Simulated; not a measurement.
# Ge: field gradients as cell or settings change, part 3 of 4

Aim: follow the field gradients at the nuclei of Ge through further changes. The cell is an entry of the Crystallography Open Database (COD). Its positions were relaxed in an earlier run. Planned: z stretched by -2 %, ions relaxed; z stretched by -1 %, ions relaxed; z stretched by +1 %, ions relaxed; z stretched by +2 %, ions relaxed.

DFT, PBE, plane-wave PAW, default files, scalar-relativistic, frozen cores. Earlier steps stand in the parts before.

## Step 4: Z stretched by +1 %, ions relaxed

Contents of input.yaml:

```yaml
crystal:
  lattice:
    - [5.93, 0.0, 0.0]
    - [0.0, 5.93, 0.0]
    - [0.0, 0.0, 7.0498]
  atoms:
    - { symbol: Ge, position: [0.0898950499, 0.0898950499, 0.0] }
    - { symbol: Ge, position: [0.4101049501, 0.5898950499, 0.75] }
    - { symbol: Ge, position: [0.9101049501, 0.9101049501, 0.5] }
    - { symbol: Ge, position: [0.5898950499, 0.4101049501, 0.25] }
    - { symbol: Ge, position: [0.1723421976, 0.3691194162, 0.259502272] }
    - { symbol: Ge, position: [0.1308805838, 0.6723421976, 0.009502272] }
    - { symbol: Ge, position: [0.8276578024, 0.6308805838, 0.759502272] }
    - { symbol: Ge, position: [0.8691194162, 0.3276578024, 0.509502272] }
    - { symbol: Ge, position: [0.6723421976, 0.1308805838, -0.009502272] }
    - { symbol: Ge, position: [0.6308805838, 0.8276578024, 0.240497728] }
    - { symbol: Ge, position: [0.3276578024, 0.8691194162, 0.490497728] }
    - { symbol: Ge, position: [0.3691194162, 0.1723421976, 0.740497728] }
kpoints:
  mp_grid: { grid: [8, 8, 7] }
scf:
  occupations: { method: fermi_dirac, width: 0.02 }
hamiltonian:
  xc: pbe
  pseudopotentials: { kind: paw, frozen_core: stored }
output:
  forces: true
  stress: true
  populations: true
  efg: { quadrupole_moments_barn: { Ge: -0.196 } }
relax:
  f_tol: 0.02
  max_steps: 60
```

On the command line:

```sh
$ dft run input.yaml --threads 4 --pin off --max-ram 8192MiB --backend cpu --events-out ev --progress --plain --runs-dir out
```

Standard output:

```text
Warning: output.stress: scf.convergence.dr2_threshold = 1e-7 eV (the SCF's general default) is looser than the 1.2e-9 eV advised for a printed stress (1e-10 eV for each atom of the cell: 12). What an SCF threshold leaves in a stress goes as its square root, and in the free energy as the threshold itself, and one threshold admits the most on a small cell: of the crystals measured, under no hybrid functional and no lock of the moments, on runs that ended without the residual-converged pass, on stresses that held no estimate of that error, the worst erred by over 100 MPa in a component at 1e-7 eV an atom and by under 5 at 1e-10. Every solve of this run answers to scf.convergence.dr2_threshold, and the tensor of one is reported: a single SCF on the reported geometry and on this run's grids (its basis.xc_grid and basis.ecutrho_ratio typed), with scf.convergence.dr2_threshold at 1.2e-9 eV or tighter, prints it and tightens no other solve. Else set scf.convergence.dr2_threshold to 1.2e-9 eV or tighter. The threshold is an SCF's pass mark: one that does not reach it within its budget of iterations ends unconverged, or closes short of it on a stop that the run arms, and scf.convergence.dr2_threshold's page says what that costs each kind of run
Warning: RAYON_NUM_THREADS=4 ignored (pool sized by the plan → 4); use --threads N
Engine: dft, x86_64-unknown-linux-gnu
Pseudopotentials: kind: paw
Pseudopotential: Ge, paw, valence charge 14, recommended cutoff 420 eV (normal), Ge.paw
Functional definition: PBE
  parameter kappa = 0.804
  parameter beta = 0.06672455060314922
  exchange = pbe_x(kappa = kappa, mu = beta*pi^2/3)
  correlation = pbe_c(beta = beta)
Crystal: 12 atoms, lattice volume = 247.906 Å³
Basis set: ecut = 420 eV, 4815 PW (Γ), exchange–correlation on 80×80×96 points (8 copies of the dense FFT grid, shifted against one another)
Bands: 101, of which v1, the nominal top of the filled ones, is band 84 counted from 1 (83 counted from 0)
Symmetry: 8 space group operations
Space group: P43212 (ITA 96), of the structure as read, at distance tolerance 6.3e-5 Å
k-points: 60 of 448 (time reversal used)
Non-local potential: Ge, projectors of the file, l = 0: 2, l = 1: 2, l = 2: 3, l = 3: 1
PAW form: soft (Blöchl's): semilocal exchange-correlation on the pseudo side does not see the compensation charge
PAW one-centre angular grid: Ge, 590 points (default); XC on 64 Gauss nodes
Initial density: superposition of atomic densities (neutral atoms: chi_scale 0, normalization atom), corrected by the library's trained network
Initial wavefunctions: pseudopotential atomic-orbital guess
Functional: x = pbe(κ = 0.804, μ = 0.2195149727645171), c = pbe(β = 0.06672455060314922)
SCF iter   1: F=—  HF=-51538.014855 eV  |F-HF|=—  |Δ(HF+E_count)|=         —  Δρ=1.57e-3  dr2=4.22e-3  ethr=1.77e-3  ⟨swp⟩=6.0  Hψ=21547  notcnv=0  defer=9
preconditioner: auto → Resta (q_TF=auto, 2.557 Å⁻¹)  ε∞=2.9  [insulator: Δε(μ)=0.528 eV  Ē_g=22.315 eV  σ=0.020 eV  W_gap=1.00  n_scr=80 (ndim 8)  ℏωp=30.6 eV  f_vac=0.000  D(μ)=0.00/eV (n_scr^D=0)  ε∞_Penn≈2.9]
SCF iter   2: F=—  HF=-51538.010945 eV  |F-HF|=—  |Δ(HF+E_count)|=   3.91e-3  Δρ=9.25e-4  dr2=1.44e-3  ethr=2.51e-6  ⟨swp⟩=2.0  Hψ=11443  notcnv=0  defer=376
SCF iter   3: F=—  HF=-51538.011186 eV  |F-HF|=—  |Δ(HF+E_count)|=   2.41e-4  Δρ=4.36e-4  dr2=3.29e-4  ethr=8.57e-7  ⟨swp⟩=2.0  Hψ=10442  notcnv=0  defer=376
SCF iter   4: F=—  HF=-51538.011401 eV  |F-HF|=—  |Δ(HF+E_count)|=   2.14e-4  Δρ=1.38e-4  dr2=2.92e-5  ethr=1.96e-7  ⟨swp⟩=2.0  Hψ=6852  notcnv=0  defer=376
iter 5 did not close the SCF: its close was put off for the readings that it lacked (scf_convergence_deferred on its scf_iter line)
SCF iter   5: F=-51538.011376 eV  HF=-51538.011376 eV  |F-HF|=2.13e-8  |Δ(HF+E_count)|=   2.50e-5  Δρ=1.29e-5  dr2=3.82e-7  ethr=1.74e-8  ⟨swp⟩=2.0  Hψ=10452  notcnv=0  defer=376
SCF iter   6: F=-51538.011376 eV  HF=-51538.011376 eV  |F-HF|=3.36e-7  |Δ(HF+E_count)|=   3.18e-7  Δρ=7.66e-6  dr2=1.17e-7  ethr=2.27e-10  ⟨swp⟩=1.0  Hψ=16752  notcnv=0
SCF 1 converged in 6 iterations: F = -51538.011376 eV  dr2 = 1.17e-7
relax step   1: F+E_penalty+E_count = -51538.01137575 eV  Δ(F+E_penalty+E_count) = +0.000e0 eV  max|allowed force component| = 5.483e-2 eV/Å  Δτ_max = 0.0000 Å  (6 SCF iters, dr2 threshold 1.00e-5 eV, accepted)
Initial density: handed on by an earlier stage of this run
Initial wavefunctions: those handed on with the density
iter 1 solved again at ethr=7.96e-7 eV; its pass at ethr=3.10e-3 eV (dr2=1.34e-3 eV) is discarded
SCF iter   1: F=—  HF=-51538.015353 eV  |F-HF|=—  |Δ(HF+E_count)|=         —  Δρ=1.06e-3  dr2=1.39e-3  ethr=7.96e-7  ⟨swp⟩=2.0  Hψ=16471  notcnv=0  defer=654
preconditioner: auto → Resta (q_TF=auto, 2.557 Å⁻¹)  ε∞=2.9  [insulator: Δε(μ)=0.540 eV  Ē_g=22.333 eV  σ=0.020 eV  W_gap=1.00  n_scr=80 (ndim 8)  ℏωp=30.6 eV  f_vac=0.000  D(μ)=0.00/eV (n_scr^D=0)  ε∞_Penn≈2.9]
SCF iter   2: F=—  HF=-51538.015250 eV  |F-HF|=—  |Δ(HF+E_count)|=   1.04e-4  Δρ=5.60e-4  dr2=3.64e-4  ethr=7.96e-7  ⟨swp⟩=1.8  Hψ=5660  notcnv=0  defer=654
SCF iter   3: F=—  HF=-51538.015260 eV  |F-HF|=—  |Δ(HF+E_count)|=   1.06e-5  Δρ=5.47e-5  dr2=5.39e-6  ethr=2.17e-7  ⟨swp⟩=2.0  Hψ=6425  notcnv=0  defer=654
SCF iter   4: F=—  HF=-51538.015210 eV  |F-HF|=—  |Δ(HF+E_count)|=   5.06e-5  Δρ=1.24e-5  dr2=1.94e-7  ethr=3.21e-9  ⟨swp⟩=2.0  Hψ=10444  notcnv=0  defer=654
SCF iter   5: F=-51538.015209 eV  HF=-51538.015209 eV  |F-HF|=8.27e-9  |Δ(HF+E_count)|=   1.68e-7  Δρ=4.78e-6  dr2=3.76e-8  ethr=5.95e-11  ⟨swp⟩=4.0  Hψ=20293  notcnv=0
SCF 2 converged in 5 iterations: F = -51538.015209 eV  dr2 = 3.76e-8
relax step   2: F+E_penalty+E_count = -51538.01520939 eV  Δ(F+E_penalty+E_count) = -3.834e-3 eV  max|allowed force component| = 4.602e-3 eV/Å  Δτ_max = 0.0164 Å  (5 SCF iters, accepted)
NSCF: frozen V_eff on 60 k-points
the band table was solved once a step of the walk had ended and its energy, with any forces and stress, was formed, with the checks that follow a solve (25883 applications of the Hamiltonian). They found nothing against the state; the energy, forces and stress were not computed again (output.eigenvalues in the input reference)
SCF converged after 5 iterations
Free energy (F): -51538.015209 eV
Harris-Foulkes:  -51538.015209 eV  (|F-HF|=8.27e-9)
Internal energy: -51538.015209 eV  (E = F + TS)
E sigma→0 (E₀):  -51538.015209 eV
Entropy (-TS):   -0.000000 eV (-0.000 meV/atom)
Fermi energy:    9.437350 eV
--- Per-component energies (eV) ---
  E_band       = -1596.412737
  E_kinetic    = 1333.714107
  E_local      = -27816.776582  (includes V_loc(G=0)·N_el)
  E_nonlocal   = 5012.776729
  E_hartree    = 12192.918199
  E_xc         = -906.798974
  E_vxc        = -775.117228  (∫ρ·V_xc dr)
  E_paw        = -24228.552442  (= ΣΔE_a)
  E_vpaw       = -3736.831483  (= ΣTr[D̂ρ^β])
  E_aug_tail   = 0.003588  (compensation charges beyond the density's cutoff)
  E_ewald      = -17125.299835
  E_smearing   = -0.000000  (= −TS)
  E_closure    = 0.000000  (closes the sum)
  Σ components = -51538.015209   (vs F -51538.015209, Δ=0.00e0)
--- Forces (eV/Å), atoms counted from 1 ---
  atom   1  Ge    -0.00049978    -0.00049978     0.00000000
  atom   2  Ge     0.00049978    -0.00049978    -0.00000000
  atom   3  Ge     0.00049978     0.00049978     0.00000000
  atom   4  Ge    -0.00049978     0.00049978    -0.00000000
  atom   5  Ge    -0.00460202     0.00316440    -0.00095132
  atom   6  Ge    -0.00316440    -0.00460202    -0.00095132
  atom   7  Ge     0.00460202    -0.00316440    -0.00095132
  atom   8  Ge     0.00316440     0.00460202    -0.00095132
  atom   9  Ge    -0.00460202    -0.00316440     0.00095132
  atom  10  Ge    -0.00316440     0.00460202     0.00095132
  atom  11  Ge     0.00460202     0.00316440     0.00095132
  atom  12  Ge     0.00316440    -0.00460202     0.00095132
  max |Σ_I F_I| component: 2.26e-17 eV/Å
--- Stress (GPa, compression-positive) ---
        2.839482       0.000000       0.000000
        0.000000       2.839482       0.000000
        0.000000       0.000000       1.653996
  P = ⅓ Tr σ = 2.4443 GPa (24.443 kbar)
--- PAW observables at the nuclei: V_zz in 10²¹ V/m², potentials from the cell's mean, atoms counted from 1 ---
  atom   1  Ge V_zz =    +4.148349   η = 0.7671   by run symmetry: allowed   C_q = -19.6601 MHz
            electrostatic potential = -4322.809067 V   contact ρ = none
  atom   2  Ge V_zz =    +4.148349   η = 0.7671   by run symmetry: allowed   C_q = -19.6601 MHz
            electrostatic potential = -4322.809067 V   contact ρ = none
  atom   3  Ge V_zz =    +4.148349   η = 0.7671   by run symmetry: allowed   C_q = -19.6601 MHz
            electrostatic potential = -4322.809067 V   contact ρ = none
  atom   4  Ge V_zz =    +4.148349   η = 0.7671   by run symmetry: allowed   C_q = -19.6601 MHz
            electrostatic potential = -4322.809067 V   contact ρ = none
  atom   5  Ge V_zz =    +5.699158   η = 0.8115   by run symmetry: allowed   C_q = -27.0098 MHz
            electrostatic potential = -4322.770871 V   contact ρ = none
  atom   6  Ge V_zz =    +5.699158   η = 0.8115   by run symmetry: allowed   C_q = -27.0098 MHz
            electrostatic potential = -4322.770871 V   contact ρ = none
  atom   7  Ge V_zz =    +5.699158   η = 0.8115   by run symmetry: allowed   C_q = -27.0098 MHz
            electrostatic potential = -4322.770871 V   contact ρ = none
  atom   8  Ge V_zz =    +5.699158   η = 0.8115   by run symmetry: allowed   C_q = -27.0098 MHz
            electrostatic potential = -4322.770871 V   contact ρ = none
  atom   9  Ge V_zz =    +5.699158   η = 0.8115   by run symmetry: allowed   C_q = -27.0098 MHz
            electrostatic potential = -4322.770871 V   contact ρ = none
  atom  10  Ge V_zz =    +5.699158   η = 0.8115   by run symmetry: allowed   C_q = -27.0098 MHz
            electrostatic potential = -4322.770871 V   contact ρ = none
  atom  11  Ge V_zz =    +5.699158   η = 0.8115   by run symmetry: allowed   C_q = -27.0098 MHz
            electrostatic potential = -4322.770871 V   contact ρ = none
  atom  12  Ge V_zz =    +5.699158   η = 0.8115   by run symmetry: allowed   C_q = -27.0098 MHz
            electrostatic potential = -4322.770871 V   contact ρ = none
--- Band table (eV; the first three rows and the last of 60) ---
  k-point 0: bands = ["-15.1624", "-15.1375", "-15.1375", "-15.1201", "-15.1201", "-15.1199", "-15.1152", "-15.0999", "-15.0993", "-15.0993", "-15.0972", "-15.0921", "-15.0919", "-15.0646", "-15.0546", "-15.0520", "-15.0520", "-15.0303", "-15.0267", "-15.0267", "-15.0220", "-15.0220", "-15.0176", "-15.0150", "-14.9943", "-14.9943", "-14.9914", "-14.9914", "-14.9855", "-14.9707", "-14.9707", "-14.9595", "-14.9579", "-14.9458", "-14.9458", "-14.9337", "-14.9337", "-14.9330", "-14.9309", "-14.9308", "-14.9255", "-14.9016", "-14.9016", "-14.8979", "-14.8804", "-14.8804", "-14.8703", "-14.8703", "-14.8637", "-14.8620", "-14.8582", "-14.8420", "-14.8354", "-14.8354", "-14.8308", "-14.8301", "-14.8237", "-14.7943", "-14.7943", "-14.7801", "-3.2759", "-0.8520", "-0.8520", "0.0459", "0.5886", "0.5886", "0.6913", "2.8459", "3.3789", "3.3789", "3.5075", "3.9111", "5.2813", "5.5521", "5.5521", "5.7901", "6.1039", "6.3775", "6.3775", "7.4415", "8.1548", "8.2094", "8.2094", "8.8769", "10.5796", "10.8843", "10.8843", "11.7489", "12.3446", "12.8002", "12.8605", "13.3120", "13.3120", "13.4080", "13.9154", "13.9154", "15.1477", "15.2002", "15.6683", "15.6683", "15.7687"]
  k-point 1: bands = ["-15.1624", "-15.1451", "-15.1300", "-15.1199", "-15.1194", "-15.1192", "-15.1153", "-15.1026", "-15.1003", "-15.0994", "-15.0985", "-15.0967", "-15.0821", "-15.0625", "-15.0535", "-15.0521", "-15.0501", "-15.0324", "-15.0302", "-15.0271", "-15.0201", "-15.0191", "-15.0191", "-15.0156", "-14.9980", "-14.9977", "-14.9908", "-14.9898", "-14.9824", "-14.9751", "-14.9669", "-14.9635", "-14.9574", "-14.9474", "-14.9407", "-14.9370", "-14.9355", "-14.9337", "-14.9311", "-14.9297", "-14.9204", "-14.9040", "-14.8983", "-14.8979", "-14.8853", "-14.8750", "-14.8717", "-14.8680", "-14.8652", "-14.8627", "-14.8597", "-14.8435", "-14.8365", "-14.8346", "-14.8331", "-14.8242", "-14.8237", "-14.7979", "-14.7910", "-14.7806", "-3.2215", "-1.4255", "-0.2985", "0.0582", "0.3928", "0.7117", "0.8939", "2.6027", "3.0736", "3.5825", "3.6505", "3.8717", "5.0218", "5.1399", "5.9731", "6.1070", "6.3620", "6.3720", "6.6670", "7.2994", "7.9420", "8.1337", "8.3186", "8.5835", "10.8713", "10.9899", "11.1604", "11.9316", "12.0214", "12.1619", "12.3611", "12.6111", "13.1616", "13.3982", "14.6817", "14.7880", "14.8222", "15.2886", "15.5683", "15.8656", "16.0131"]
  k-point 2: bands = ["-15.1620", "-15.1520", "-15.1239", "-15.1184", "-15.1182", "-15.1181", "-15.1160", "-15.1060", "-15.1047", "-15.1012", "-15.0996", "-15.0963", "-15.0705", "-15.0577", "-15.0513", "-15.0494", "-15.0484", "-15.0375", "-15.0346", "-15.0300", "-15.0229", "-15.0168", "-15.0165", "-15.0145", "-15.0025", "-15.0014", "-14.9931", "-14.9875", "-14.9796", "-14.9751", "-14.9722", "-14.9635", "-14.9577", "-14.9496", "-14.9407", "-14.9375", "-14.9364", "-14.9325", "-14.9319", "-14.9276", "-14.9137", "-14.9055", "-14.8977", "-14.8962", "-14.8858", "-14.8720", "-14.8719", "-14.8691", "-14.8652", "-14.8637", "-14.8632", "-14.8481", "-14.8365", "-14.8354", "-14.8302", "-14.8240", "-14.8177", "-14.8019", "-14.7882", "-14.7818", "-3.0587", "-1.9599", "0.0918", "0.1716", "0.2734", "0.7507", "1.2820", "2.1827", "2.8693", "3.5395", "3.7828", "3.7891", "4.7323", "4.9490", "6.1565", "6.3613", "6.8365", "7.0095", "7.0345", "7.0599", "7.6901", "8.1456", "8.1618", "8.3342", "10.7382", "10.9618", "11.4389", "11.4611", "11.5824", "11.6575", "12.0162", "12.5250", "13.3522", "14.0005", "14.4909", "14.8223", "15.0274", "15.3191", "15.4144", "15.4233", "15.4721"]
  k-point 59: bands = ["-15.1433", "-15.1433", "-15.1410", "-15.1410", "-15.1136", "-15.1136", "-15.1107", "-15.1107", "-15.0815", "-15.0815", "-15.0807", "-15.0807", "-15.0619", "-15.0619", "-15.0617", "-15.0617", "-15.0352", "-15.0352", "-15.0319", "-15.0319", "-15.0198", "-15.0198", "-15.0183", "-15.0183", "-15.0027", "-15.0027", "-14.9984", "-14.9984", "-14.9709", "-14.9709", "-14.9694", "-14.9694", "-14.9438", "-14.9438", "-14.9417", "-14.9417", "-14.9229", "-14.9229", "-14.9151", "-14.9151", "-14.9043", "-14.9043", "-14.9038", "-14.9038", "-14.8867", "-14.8867", "-14.8854", "-14.8854", "-14.8609", "-14.8609", "-14.8590", "-14.8590", "-14.8415", "-14.8415", "-14.8373", "-14.8373", "-14.8101", "-14.8101", "-14.8089", "-14.8089", "-1.1735", "-1.1735", "-1.1104", "-1.1104", "-0.1576", "-0.1576", "-0.0099", "-0.0099", "4.2828", "4.2828", "4.7794", "4.7794", "6.2919", "6.2919", "6.7501", "6.7501", "7.8007", "7.8007", "7.8668", "7.8668", "8.1593", "8.1593", "8.3014", "8.3014", "10.4265", "10.4265", "10.4650", "10.4650", "11.0786", "11.0786", "11.2573", "11.2573", "13.0778", "13.0778", "13.0943", "13.0943", "14.3830", "14.3830", "14.4783", "14.4783", "15.4521"]
--- Relaxed structure (2 steps of the walk, 2 accepted, 0 SCFs on fresh bases) ---
  F+E_penalty+E_count = -51538.01520939 eV   max|allowed force component| = 4.602e-3 eV/Å
  atoms:
    - { symbol: Ge, position: [0.08927144142508739, 0.08927144142508739, -2.0505587344993265e-20] }
    - { symbol: Ge, position: [0.41072855857491264, 0.5892714414250874, 0.7499999999999999] }
    - { symbol: Ge, position: [0.9107285585749126, 0.9107285585749126, 0.49999999999999994] }
    - { symbol: Ge, position: [0.5892714414250874, 0.41072855857491264, 0.24999999999999997] }
    - { symbol: Ge, position: [0.1714522309139076, 0.36890463116081024, 0.2573004927372505] }
    - { symbol: Ge, position: [0.1310953688391898, 0.6714522309139076, 0.00730049273725055] }
    - { symbol: Ge, position: [0.8285477690860924, 0.6310953688391898, 0.7573004927372505] }
    - { symbol: Ge, position: [0.8689046311608103, 0.32854776908609234, 0.5073004927372505] }
    - { symbol: Ge, position: [0.6714522309139076, 0.1310953688391898, -0.00730049273725055] }
    - { symbol: Ge, position: [0.6310953688391898, 0.8285477690860924, 0.24269950726274944] }
    - { symbol: Ge, position: [0.32854776908609234, 0.8689046311608103, 0.49269950726274947] }
    - { symbol: Ge, position: [0.36890463116081024, 0.1714522309139076, 0.7426995072627495] }
--- Löwdin populations: 12 sites ---
  site symbol       q [e]
     0     Ge     13.9644
     1     Ge     13.9644
     2     Ge     13.9644
     3     Ge     13.9644
     4     Ge     13.9869
     5     Ge     13.9869
     6     Ge     13.9869
     7     Ge     13.9869
     8     Ge     13.9869
     9     Ge     13.9869
    10     Ge     13.9869
    11     Ge     13.9869
  spilling = 0.001471 (of n_electrons = 168.000000)
```

Wall time 81 s (4 threads of Intel Xeon Platinum 8259CL at 2.50GHz (Skylake/Cascade Lake), shared host); peak memory 1.8 GiB.

Step by step:

```tsv
step	energy change (eV)	largest force component (eV/Å)
1	0.0000	0.055
2	-0.0038	0.005
```

Atom 5 and its like (Ge) moved farthest, 0.016 Å; the mean move was 0.013 Å.

At the end: gap on the mesh 0.54 eV, largest force 0.006 eV/Å, pressure 2.4 GPa.

What changed since step 2 (V_zz in 10²¹ V/m²):

```tsv
site	atoms	V_zz, step 2	V_zz, step 4	η, step 2	η, step 4
Ge1	1, 2, 3, …	4.55	4.15	0.78	0.77
Ge5	5, 6, 7, …	5.63	5.70	0.88	0.81
```

The sizes of the gradients above 0.15 moved by 9 % at Ge1 (4.55 to 4.15). With rigid cores the core electrons don't respond to the crystal's field.

[end of part 3 of 4]
